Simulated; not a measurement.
**Nb₂O₅: a line through an energy map**

One line of a two-coordinate grid on Nb₂O₅ (C2/m, No. 12; 7 atoms in the cell): amplitude of mode 12 (294 cm⁻¹) is varied, at amplitude of mode 4 (122 cm⁻¹) = −0.040 Å.

Computed with an electronic-structure code (DFT PBE, scalar-relativistic, plane waves, PAW, unless a step's input says otherwise).

27 further runs of the same task are left out: 27 set aside as unsound or not needed.

**1. The structure to begin with**

Symmetry: C2/m, No. 12, monoclinic system. The conventional cell has a = 12.974 Å, b = 3.844 Å, c = 4.029 Å, α = 90.00°, β = 90.65°, γ = 90.00°. Nb (site symmetry m) has 6 O at 1.78 to 2.25 Å as nearest neighbours. O (site symmetry m) has 2 Nb at 1.78 to 2.25 Å as nearest neighbours. Around O (site symmetry 2/m) lie 2 Nb at 1.91 Å. O (site symmetry m) is surrounded by 3 Nb at 2.00 to 2.22 Å.

Coordinates:

```cif
data_structure
_symmetry_space_group_name_H-M 'P 1'
_symmetry_Int_Tables_number 1
_cell_length_a 6.7660
_cell_length_b 6.7660
_cell_length_c 4.0287
_cell_angle_alpha 90.619
_cell_angle_beta 90.619
_cell_angle_gamma 33.009
_cell_volume 100.47
loop_
_atom_site_label
_atom_site_type_symbol
_atom_site_fract_x
_atom_site_fract_y
_atom_site_fract_z
_atom_site_occupancy
Nb1 Nb 0.85386 0.85386 0.93231 1
Nb2 Nb 0.14614 0.14614 0.06769 1
O1 O 0.85237 0.85237 0.49106 1
O2 O 0.14763 0.14763 0.50894 1
O3 O 0.00000 0.00000 0.00000 1
O4 O 0.68467 0.68467 0.00388 1
O5 O 0.31533 0.31533 0.99612 1
```

It goes back to an entry of the Materials Project, which need not be the stable form.

It is the result of an earlier relaxation at this level (volume 14.35 Å³/atom; gap on the mesh: 2.35 eV).

**2. What is varied**

The energy is mapped over two normal modes frozen in (zone-centre modes of the cell shown).

First coordinate, amplitude of mode 4 (122 cm⁻¹), largest displacement: 11 values from −0.202 Å. Second coordinate, amplitude of mode 12 (294 cm⁻¹), largest displacement: 11 values from −0.140 Å.

Nothing else is relaxed (the cell and all other modes fixed). Energies count from the relaxed high-symmetry cell. Points are written as (first, second).

The modes come from a phonon run on the reference cell, made beforehand.

Displacement patterns for an amplitude of 1 (Å):

```tsv
atom	x1	y1	z1	x2	y2	z2
Nb1	-0.040	0.000	0.999	0.107	0.000	0.012
Nb2	0.040	0.000	-0.999	0.107	0.000	0.012
O3	-0.218	0.000	0.888	-0.044	0.000	-0.018
O4	0.218	0.000	-0.888	-0.044	0.000	-0.018
O5	0.000	0.000	0.000	-0.271	0.000	0.963
O6	-0.134	0.000	-0.808	-0.441	0.000	-0.532
O7	0.134	0.000	0.808	-0.441	0.000	-0.532
```

**3. The run at (−0.040 Å, −0.112 Å)**

input.yaml

```yaml
crystal:
  lattice:
    - [6.4872092579, -1.9221783285, 0.0107157237]
    - [6.4872092579, 1.9221783285, 0.0107157237]
    - [-0.0520718738, 0.0, 4.0283885796]
  atoms:
    - { symbol: Nb, position: [0.8530219417, 0.8530219417, 0.9219672518] }
    - { symbol: Nb, position: [0.1451312203, 0.1451312203, 0.0773843411] }
    - { symbol: O, position: [0.8533913461, 0.8533913461, 0.4826635701] }
    - { symbol: O, position: [0.1473763305, 0.1473763305, 0.5183559818] }
    - { symbol: O, position: [0.0022320928, 0.0022320928, -0.0267740017] }
    - { symbol: O, position: [0.6889768354, 0.6889768354, 0.0267381384] }
    - { symbol: O, position: [0.3187480039, 0.3187480039, 1.0027816184] }
basis:
  ecutwfc: 520.0
kpoints:
  mp_grid: { grid: [8, 8, 8] }
hamiltonian:
  xc: pbe
  pseudopotentials: { kind: paw, paw: { folder: soft_1 } }
scf:
  occupations: { method: gaussian, width: 0.05 }
output:
  forces: true
  stress: true
  eigenvalues: true
```

Started as:

```
$ dft run input.yaml --threads 4 --pin off --max-ram 8192MiB --backend cpu --events-out ev --progress --plain --runs-dir out
```

Standard output, cut to the lines that bear on the results:

```text
Warning: RAYON_NUM_THREADS=4 ignored (pool sized by the plan → 4); use --threads N
[...]
Pseudopotentials: kind: paw
Pseudopotential: Nb, paw, valence charge 13, recommended cutoff 420 eV (normal), <dir>
Pseudopotential: O, paw, valence charge 6, recommended cutoff 420 eV (normal), <dir>
Functional definition: PBE
[...]
Crystal: 7 atoms, lattice volume = 100.467 Å³
Basis set: ecut = 520 eV, 2717 PW (Γ), exchange–correlation on 108×108×60 points (8 copies of the dense FFT grid, shifted against one another)
Bands: 35, of which v1, the nominal top of the filled ones, is band 28 counted from 1 (27 counted from 0)
Symmetry: 2 space group operations
Space group: Cm (ITA 8), of the structure as read, at distance tolerance 4.6e-5 Å
k-points: 150 of 512 (time reversal used)
[...]
SCF iter   1: F=—  HF=-11949.811113 eV  |F-HF|=—  |Δ(HF+E_count)|=         —  Δρ=9.58e-2  dr2=9.53e0  ethr=3.10e-3  ⟨swp⟩=6.0  Hψ=20703  notcnv=0
[...]
SCF iter  12: F=-11948.054152 eV  HF=-11948.054152 eV  |F-HF|=3.21e-8  |Δ(HF+E_count)|=   3.55e-7  Δρ=8.75e-6  dr2=7.62e-8  ethr=1.79e-10  ⟨swp⟩=6.8  Hψ=18657  notcnv=0
[...]
SCF converged after 12 iterations
Free energy (F): -11948.054152 eV
[...]
E sigma→0 (E₀):  -11948.054152 eV
Fermi energy:    7.172387 eV
[...]
--- Forces (eV/Å), atoms counted from 1 ---
  atom   1  Nb     0.37969865    -0.00000000     0.26790974
  atom   2  Nb     0.33197496     0.00000000    -0.18893721
  atom   3  O     -0.02704290    -0.00000000     0.03073812
  atom   4  O      0.00803841     0.00000000    -0.07255336
  atom   5  O     -0.15079550    -0.00000000     0.58047750
  atom   6  O     -0.32119572     0.00000000    -0.33573218
  atom   7  O     -0.22068643     0.00000000    -0.28166724
[...]
--- Stress (GPa, compression-positive) ---
       -1.231100       0.000000      -0.216428
        0.000000      -0.759850       0.000000
       -0.216428       0.000000       0.782931
  P = ⅓ Tr σ = -0.4027 GPa (-4.027 kbar)
--- Band table (eV; the first three rows and the last of 150) ---
[...]
```

Wall time 15 s (4 threads of Arm Neoverse V2, shared host); peak memory 0.79 GiB.

That is 80 meV from the zero.

**4. The run at (−0.040 Å, −0.084 Å)**

input.yaml

```yaml
crystal:
  lattice:
    - [6.4872092579, -1.9221783285, 0.0107157237]
    - [6.4872092579, 1.9221783285, 0.0107157237]
    - [-0.0520718738, 0.0, 4.0283885796]
  atoms:
    - { symbol: Nb, position: [0.8532527965, 0.8532527965, 0.9220483027] }
    - { symbol: Nb, position: [0.1453620751, 0.1453620751, 0.077465392] }
    - { symbol: O, position: [0.8532953865, 0.8532953865, 0.4825361261] }
    - { symbol: O, position: [0.1472803709, 0.1472803709, 0.5182285378] }
    - { symbol: O, position: [0.0016740696, 0.0016740696, -0.0200805012] }
    - { symbol: O, position: [0.6880112305, 0.6880112305, 0.0230481688] }
    - { symbol: O, position: [0.3177823989, 0.3177823989, 0.9990916488] }
basis:
  ecutwfc: 520.0
kpoints:
  mp_grid: { grid: [8, 8, 8] }
hamiltonian:
  xc: pbe
  pseudopotentials: { kind: paw, paw: { folder: soft_1 } }
scf:
  occupations: { method: gaussian, width: 0.05 }
output:
  forces: true
  stress: true
  eigenvalues: true
```

Started as:

```
$ dft run input.yaml --threads 4 --pin off --max-ram 8192MiB --backend cpu --events-out ev --progress --plain --runs-dir out
```

Standard output, cut to the lines that bear on the results:

```text
Warning: RAYON_NUM_THREADS=4 ignored (pool sized by the plan → 4); use --threads N
[...]
[... 4 set-up lines as earlier in the session ...]
[...]
Crystal: 7 atoms, lattice volume = 100.467 Å³
Basis set: ecut = 520 eV, 2717 PW (Γ), exchange–correlation on 108×108×60 points (8 copies of the dense FFT grid, shifted against one another)
Bands: 35, of which v1, the nominal top of the filled ones, is band 28 counted from 1 (27 counted from 0)
[... 2 set-up lines as earlier in the session ...]
k-points: 150 of 512 (time reversal used)
[...]
SCF iter   1: F=—  HF=-11949.843697 eV  |F-HF|=—  |Δ(HF+E_count)|=         —  Δρ=9.58e-2  dr2=9.54e0  ethr=3.10e-3  ⟨swp⟩=6.0  Hψ=20730  notcnv=0
[...]
SCF iter  12: F=-11948.084622 eV  HF=-11948.084622 eV  |F-HF|=3.45e-8  |Δ(HF+E_count)|=   3.44e-7  Δρ=8.89e-6  dr2=7.72e-8  ethr=1.79e-10  ⟨swp⟩=6.8  Hψ=18628  notcnv=0
[...]
SCF converged after 12 iterations
Free energy (F): -11948.084622 eV
[...]
E sigma→0 (E₀):  -11948.084622 eV
Fermi energy:    7.171824 eV
[...]
--- Forces (eV/Å), atoms counted from 1 ---
  atom   1  Nb     0.27963535    -0.00000000     0.25494272
  atom   2  Nb     0.25429488     0.00000000    -0.19528811
  atom   3  O     -0.02069921    -0.00000000     0.02634501
  atom   4  O      0.00580482     0.00000000    -0.05691646
  atom   5  O     -0.11398819    -0.00000000     0.43372029
  atom   6  O     -0.23378775     0.00000000    -0.25935789
  atom   7  O     -0.17126841     0.00000000    -0.20321061
[...]
--- Stress (GPa, compression-positive) ---
       -1.241326       0.000000      -0.153689
        0.000000      -0.699339       0.000000
       -0.153689       0.000000       0.826116
  P = ⅓ Tr σ = -0.3715 GPa (-3.715 kbar)
--- Band table (eV; the first three rows and the last of 150) ---
[...]
```

Wall time 14 s (4 threads of Arm Neoverse V2, shared host); peak memory 0.79 GiB.

Energy on the map's scale: 50 meV.

**5. Grid point (−0.040 Å, −0.056 Å)**

input.yaml

```yaml
crystal:
  lattice:
    - [6.4872092579, -1.9221783285, 0.0107157237]
    - [6.4872092579, 1.9221783285, 0.0107157237]
    - [-0.0520718738, 0.0, 4.0283885796]
  atoms:
    - { symbol: Nb, position: [0.8534836512, 0.8534836512, 0.9221293536] }
    - { symbol: Nb, position: [0.1455929298, 0.1455929298, 0.0775464429] }
    - { symbol: O, position: [0.853199427, 0.853199427, 0.4824086821] }
    - { symbol: O, position: [0.1471844114, 0.1471844114, 0.5181010938] }
    - { symbol: O, position: [0.0011160464, 0.0011160464, -0.0133870008] }
    - { symbol: O, position: [0.6870456256, 0.6870456256, 0.0193581992] }
    - { symbol: O, position: [0.316816794, 0.316816794, 0.9954016792] }
basis:
  ecutwfc: 520.0
kpoints:
  mp_grid: { grid: [8, 8, 8] }
hamiltonian:
  xc: pbe
  pseudopotentials: { kind: paw, paw: { folder: soft_1 } }
scf:
  occupations: { method: gaussian, width: 0.05 }
output:
  forces: true
  stress: true
  eigenvalues: true
  write_density: true
  write_potential: true
  elf: true
  volumetric_format: npy
```

Started as:

```
$ dft run input.yaml --threads 4 --pin off --max-ram 8192MiB --backend cpu --events-out ev --progress --plain --runs-dir out
```

Standard output:

```text
Warning: RAYON_NUM_THREADS=4 ignored (pool sized by the plan → 4); use --threads N
Engine: dft, aarch64-unknown-linux-gnu
[... 4 set-up lines as earlier in the session ...]
  parameter kappa = 0.804
  parameter beta = 0.06672455060314922
  exchange = pbe_x(kappa = kappa, mu = beta*pi^2/3)
  correlation = pbe_c(beta = beta)
Crystal: 7 atoms, lattice volume = 100.467 Å³
Basis set: ecut = 520 eV, 2717 PW (Γ), exchange–correlation on 108×108×60 points (8 copies of the dense FFT grid, shifted against one another)
Bands: 35, of which v1, the nominal top of the filled ones, is band 28 counted from 1 (27 counted from 0)
[... 2 set-up lines as earlier in the session ...]
k-points: 150 of 512 (time reversal used)
Non-local potential: Nb, projectors of the file, l = 0: 3, l = 1: 2, l = 2: 2, l = 3: 1
Non-local potential: O, projectors of the file, l = 0: 2, l = 1: 2, l = 2: 1
PAW form: soft (Blöchl's): semilocal exchange-correlation on the pseudo side does not see the compensation charge
PAW one-centre angular grid: Nb, 590 points (default); XC on 64 Gauss nodes
PAW one-centre angular grid: O, 110 points (default); XC on 64 Gauss nodes
Initial density: superposition of atomic densities (chi_scale 0.1, normalization cell, long waves kept (reshape's long-wave potential 0.04 eV rms))
Initial wavefunctions: pseudopotential atomic-orbital guess
Functional: x = pbe(κ = 0.804, μ = 0.2195149727645171), c = pbe(β = 0.06672455060314922)
SCF iter   1: F=—  HF=-11949.866980 eV  |F-HF|=—  |Δ(HF+E_count)|=         —  Δρ=9.59e-2  dr2=9.54e0  ethr=3.10e-3  ⟨swp⟩=6.0  Hψ=20734  notcnv=0
preconditioner: auto → Resta (q_TF=auto, 2.475 Å⁻¹)  ε∞=5.1  [insulator: Δε(μ)=3.759 eV  Ē_g=11.618 eV  σ=0.050 eV  W_gap=1.00  n_scr=28 (ndim 8)  ℏωp=23.4 eV  f_vac=0.093  D(μ)=0.00/eV (n_scr^D=0)  ε∞_Penn≈5.1]
SCF iter   2: F=—  HF=-11948.256558 eV  |F-HF|=—  |Δ(HF+E_count)|=    1.61e0  Δρ=5.15e-2  dr2=1.35e0  ethr=3.10e-3  ⟨swp⟩=3.0  Hψ=11060  notcnv=0  defer=198
SCF iter   3: F=—  HF=-11948.097334 eV  |F-HF|=—  |Δ(HF+E_count)|=   1.59e-1  Δρ=2.30e-2  dr2=3.55e-1  ethr=2.42e-3  ⟨swp⟩=2.0  Hψ=8152  notcnv=0  defer=198
SCF iter   4: F=—  HF=-11948.117668 eV  |F-HF|=—  |Δ(HF+E_count)|=   2.03e-2  Δρ=1.31e-2  dr2=1.53e-1  ethr=6.35e-4  ⟨swp⟩=2.5  Hψ=9073  notcnv=0  defer=196
SCF iter   5: F=—  HF=-11948.098971 eV  |F-HF|=—  |Δ(HF+E_count)|=   1.87e-2  Δρ=2.49e-3  dr2=1.06e-2  ethr=2.74e-4  ⟨swp⟩=2.0  Hψ=8149  notcnv=0  defer=196
SCF iter   6: F=—  HF=-11948.105052 eV  |F-HF|=—  |Δ(HF+E_count)|=   6.08e-3  Δρ=1.41e-3  dr2=2.54e-3  ethr=1.89e-5  ⟨swp⟩=2.2  Hψ=7668  notcnv=0  defer=196
SCF iter   7: F=—  HF=-11948.106163 eV  |F-HF|=—  |Δ(HF+E_count)|=   1.11e-3  Δρ=8.54e-4  dr2=8.30e-4  ethr=4.54e-6  ⟨swp⟩=2.0  Hψ=7829  notcnv=0  defer=196
SCF iter   8: F=—  HF=-11948.106292 eV  |F-HF|=—  |Δ(HF+E_count)|=   1.28e-4  Δρ=2.71e-4  dr2=7.29e-5  ethr=1.48e-6  ⟨swp⟩=2.0  Hψ=7503  notcnv=0  defer=196
SCF iter   9: F=—  HF=-11948.106333 eV  |F-HF|=—  |Δ(HF+E_count)|=   4.12e-5  Δρ=9.63e-5  dr2=1.22e-5  ethr=1.30e-7  ⟨swp⟩=2.2  Hψ=8187  notcnv=0  defer=196
SCF iter  10: F=—  HF=-11948.106344 eV  |F-HF|=—  |Δ(HF+E_count)|=   1.13e-5  Δρ=6.47e-5  dr2=3.50e-6  ethr=2.17e-8  ⟨swp⟩=2.0  Hψ=8025  notcnv=0  defer=196
SCF iter  11: F=—  HF=-11948.106344 eV  |F-HF|=—  |Δ(HF+E_count)|=   3.48e-7  Δρ=1.14e-5  dr2=1.31e-7  ethr=6.25e-9  ⟨swp⟩=2.0  Hψ=7895  notcnv=0  defer=196
SCF iter  12: F=-11948.106344 eV  HF=-11948.106344 eV  |F-HF|=1.37e-8  |Δ(HF+E_count)|=   2.92e-7  Δρ=6.87e-6  dr2=4.76e-8  ethr=1.79e-10  ⟨swp⟩=15.0  Hψ=35850  notcnv=0
SCF 1 converged in 12 iterations: F = -11948.106344 eV  dr2 = 4.76e-8
SCF converged after 12 iterations
Free energy (F): -11948.106344 eV
Harris-Foulkes:  -11948.106344 eV  (|F-HF|=1.37e-8)
Internal energy: -11948.106344 eV  (E = F + TS)
E sigma→0 (E₀):  -11948.106344 eV
Fermi energy:    7.171463 eV
--- Per-component energies (eV) ---
  E_band       = -496.874800
  E_kinetic    = 1582.392039
  E_local      = -4641.562615  (includes V_loc(G=0)·N_el)
  E_nonlocal   = 441.328814
  E_hartree    = 1711.563120
  E_xc         = -687.600908
  E_vxc        = -855.073654  (∫ρ·V_xc dr)
  E_paw        = -6973.981018  (= ΣΔE_a)
  E_vpaw       = -447.086219  (= ΣTr[D̂ρ^β])
  E_aug_tail   = 0.001089  (compensation charges beyond the density's cutoff)
  E_ewald      = -3380.246865
  E_smearing   = -0.000000  (= −TS)
  E_closure    = 0.000000  (closes the sum)
  Σ components = -11948.106344   (vs F -11948.106344, Δ=0.00e0)
--- Forces (eV/Å), atoms counted from 1 ---
  atom   1  Nb     0.18266413    -0.00000000     0.24273357
  atom   2  Nb     0.17338120     0.00000000    -0.20276081
  atom   3  O     -0.01533141    -0.00000000     0.02447899
  atom   4  O      0.00509800     0.00000000    -0.04449930
  atom   5  O     -0.07643402    -0.00000000     0.28836099
  atom   6  O     -0.15237986     0.00000000    -0.18287495
  atom   7  O     -0.11700398     0.00000000    -0.12527268
  max |Σ_I F_I| component: 1.66e-4 eV/Å
--- Stress (GPa, compression-positive) ---
       -1.247978       0.000000      -0.109032
        0.000000      -0.655882       0.000000
       -0.109032       0.000000       0.856881
  P = ⅓ Tr σ = -0.3490 GPa (-3.490 kbar)
--- Band table (eV; the first three rows and the last of 150) ---
  k-point 0: bands = ["-48.7234", "-48.6888", "-25.0553", "-24.9401", "-24.9153", "-24.8267", "-24.7580", "-24.7572", "-11.6299", "-11.0254", "-10.4242", "-10.3098", "-10.2963", "1.5538", "1.6119", "1.7276", "3.3142", "3.3515", "3.7462", "3.9993", "4.0533", "4.3280", "4.5231", "4.6163", "4.7522", "4.9593", "5.0261", "5.2542", "8.6021", "8.9983", "9.3331", "10.4821", "10.6908", "11.2349", "11.4152"]
  k-point 1: bands = ["-48.7232", "-48.6886", "-25.0547", "-24.9564", "-24.9310", "-24.8261", "-24.7574", "-24.7570", "-11.6126", "-11.0206", "-10.3930", "-10.2213", "-10.1678", "1.5397", "1.6006", "1.6998", "2.9046", "3.3089", "3.3990", "3.9115", "4.0299", "4.2402", "4.3886", "4.6094", "4.7147", "4.7356", "4.9610", "5.1535", "8.8095", "9.2527", "9.5869", "10.5921", "10.7612", "11.2450", "11.6559"]
  k-point 2: bands = ["-48.7227", "-48.6881", "-25.0537", "-24.9953", "-24.9683", "-24.8245", "-24.7562", "-24.7561", "-11.5783", "-11.0111", "-10.3743", "-9.9288", "-9.8332", "1.4538", "1.5714", "1.6147", "2.3441", "2.5099", "3.0019", "3.2740", "3.6670", "4.0243", "4.2686", "4.3481", "4.6029", "4.8217", "4.8433", "5.4428", "9.2171", "9.8467", "10.1643", "10.9272", "10.9821", "11.2897", "12.1585"]
  k-point 149: bands = ["-48.7213", "-48.6883", "-25.0560", "-25.0374", "-24.9328", "-24.8553", "-24.8260", "-24.7504", "-11.4215", "-11.0292", "-10.4517", "-9.4155", "-9.3167", "0.7596", "1.0415", "1.1842", "1.4063", "2.2044", "2.6146", "3.0840", "3.5617", "3.5966", "3.7779", "4.4288", "4.6169", "4.6653", "5.0501", "5.9157", "9.3578", "10.6376", "10.8010", "11.2214", "11.2454", "11.6991", "11.7681"]
```

Wall time 21 s (4 threads of Arm Neoverse V2, shared host); peak memory 0.81 GiB.

The maps below are laid out on this run's own conventional cell (a, b, c = 12.974, 3.844, 4.029 Å).

Density in a lattice plane of the grid's cell (edges 12.97 and 4.03 Å, at 0.000 of the third edge), which holds Nb and O.

Ten even steps from ' ' (0.00 e/Å³) to '@' (8.65 e/Å³):
```
::            ....                    ..++++..  
      ....                              ....    
      **##                              ##**    
      ....                              ....    
..  ..++++..  ....              ....            
@@--..++++..  **%%..            ####....++++..--
```
Columns run along the first of these edges and rows up along the second, over one cell in 24 and 6 even steps from the bottom left corner. Atoms in the plane (fractional): Nb at (0.85, 0.92), Nb at (0.15, 0.08), O at (0.85, 0.48), O at (0.15, 0.52), O at (0.00, 0.99), O at (0.69, 0.02), O at (0.32, 1.00).

ELF in the same plane.

Ten even steps from '0' (0.00) to '9' (0.84):
```
981330499710001699358847
204996011000000010045630
018769200000000000296781
103564011000000022059950
964885399710001799503317
294785675930002966757749
```
Columns run along the first of these edges and rows up along the second, over one cell in 24 and 6 even steps from the bottom left corner. Atoms in the plane (fractional): Nb at (0.85, 0.92), Nb at (0.15, 0.08), O at (0.85, 0.48), O at (0.15, 0.52), O at (0.00, 0.99), O at (0.69, 0.02), O at (0.32, 1.00).

Both are smooth fields of the valence electrons: close to the nuclei they are not physical.

Maxima of ELF outside the ion cores: 0.86 in the shell around O, 0.6 Å from O; 0.84 beside O, off the lines to its neighbours, 0.6 Å from O.

That is 28 meV from the zero.

(Continued in part 2 of 2.)
